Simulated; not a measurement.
# CuWO4: the cost of one run

Program: an electronic-structure code. These are calculated values, not measurements.

## Step 1: The starting structure

The structure is triclinic, space group P-1 (No. 2). The conventional cell has a = 4.696 Å, b = 4.874 Å, c = 5.829 Å, α = 88.37°, β = 82.79°, γ = 87.56°. Cu (site symmetry 1) is surrounded by 4 O at 1.93 to 2.03 Å. W (site symmetry 1) is surrounded by 6 O at 1.73 to 2.24 Å. O (site symmetry 1) is surrounded by 1 W at 1.73 Å and 1 Cu at 2.03 Å. O (site symmetry 1) has 1 Cu at 1.94 Å and 2 W at 1.94 to 2.05 Å as nearest neighbours. O (site symmetry 1) has 1 W at 1.89 Å and 2 Cu at 1.93 to 1.95 Å as nearest neighbours. Around O (site symmetry 1) lie 2 W at 1.86 to 2.24 Å.

As a file:

```
CELL_PARAMETERS angstrom
4.69640 0.00000 0.00000
0.20748 4.86918 0.00000
0.73154 0.13478 5.78104
ATOMIC_POSITIONS crystal
Cu 0.49620 0.76380 0.66210
Cu 0.50380 0.23620 0.33790
W 0.01660 0.73300 0.17450
W 0.98340 0.26700 0.82550
O 0.24810 0.58290 0.35560
O 0.75190 0.41710 0.64440
O 0.22430 0.56760 0.87690
O 0.77570 0.43240 0.12310
O 0.72930 0.90440 0.38590
O 0.27070 0.09560 0.61410
O 0.78450 0.94880 0.90360
O 0.21550 0.05120 0.09640
```

The moments start at Cu 1.00 μB.

## Step 2: First run, at the start cell

input.yaml reads:

```yaml
crystal:
  lattice:
    - [4.6964, 0.0, 0.0]
    - [0.2074845662, 4.8691813598, 0.0]
    - [0.7315390857, 0.1347758051, 5.7810405412]
  atoms:
    - { symbol: Cu, position: [0.4962, 0.7638, 0.6621], spin: 1.0 }
    - { symbol: Cu, position: [0.5038, 0.2362, 0.3379], spin: 1.0 }
    - { symbol: W, position: [0.0166, 0.733, 0.1745] }
    - { symbol: W, position: [0.9834, 0.267, 0.8255] }
    - { symbol: O, position: [0.2481, 0.5829, 0.3556] }
    - { symbol: O, position: [0.7519, 0.4171, 0.6444] }
    - { symbol: O, position: [0.2243, 0.5676, 0.8769] }
    - { symbol: O, position: [0.7757, 0.4324, 0.1231] }
    - { symbol: O, position: [0.7293, 0.9044, 0.3859] }
    - { symbol: O, position: [0.2707, 0.0956, 0.6141] }
    - { symbol: O, position: [0.7845, 0.9488, 0.9036] }
    - { symbol: O, position: [0.2155, 0.0512, 0.0964] }
basis:
  ecutwfc: 420
  ecutrho_ratio: 4
kpoints:
  mp_grid: { grid: [4, 4, 4] }
hamiltonian:
  xc: pbe
scf:
  occupations: { method: gaussian, width: 0.05 }
output:
  forces: true
  stress: true
  eigenvalues: true
  populations: true
magnetization:
  spin_polarized: true
relax:
  f_tol: 0.03
  max_steps: 60
  cell: { stress_tol: 0.3 }
```

Launch:

```console
$ dft run input.yaml --threads 8 --pin off --max-ram 22528MiB --backend cpu --events-out ev --progress --plain --runs-dir out
```

What time and memory should one allow on 8 threads of Intel Xeon at 2.70GHz, shared host?

About 2.6 min, with a peak of 1.1 GiB.
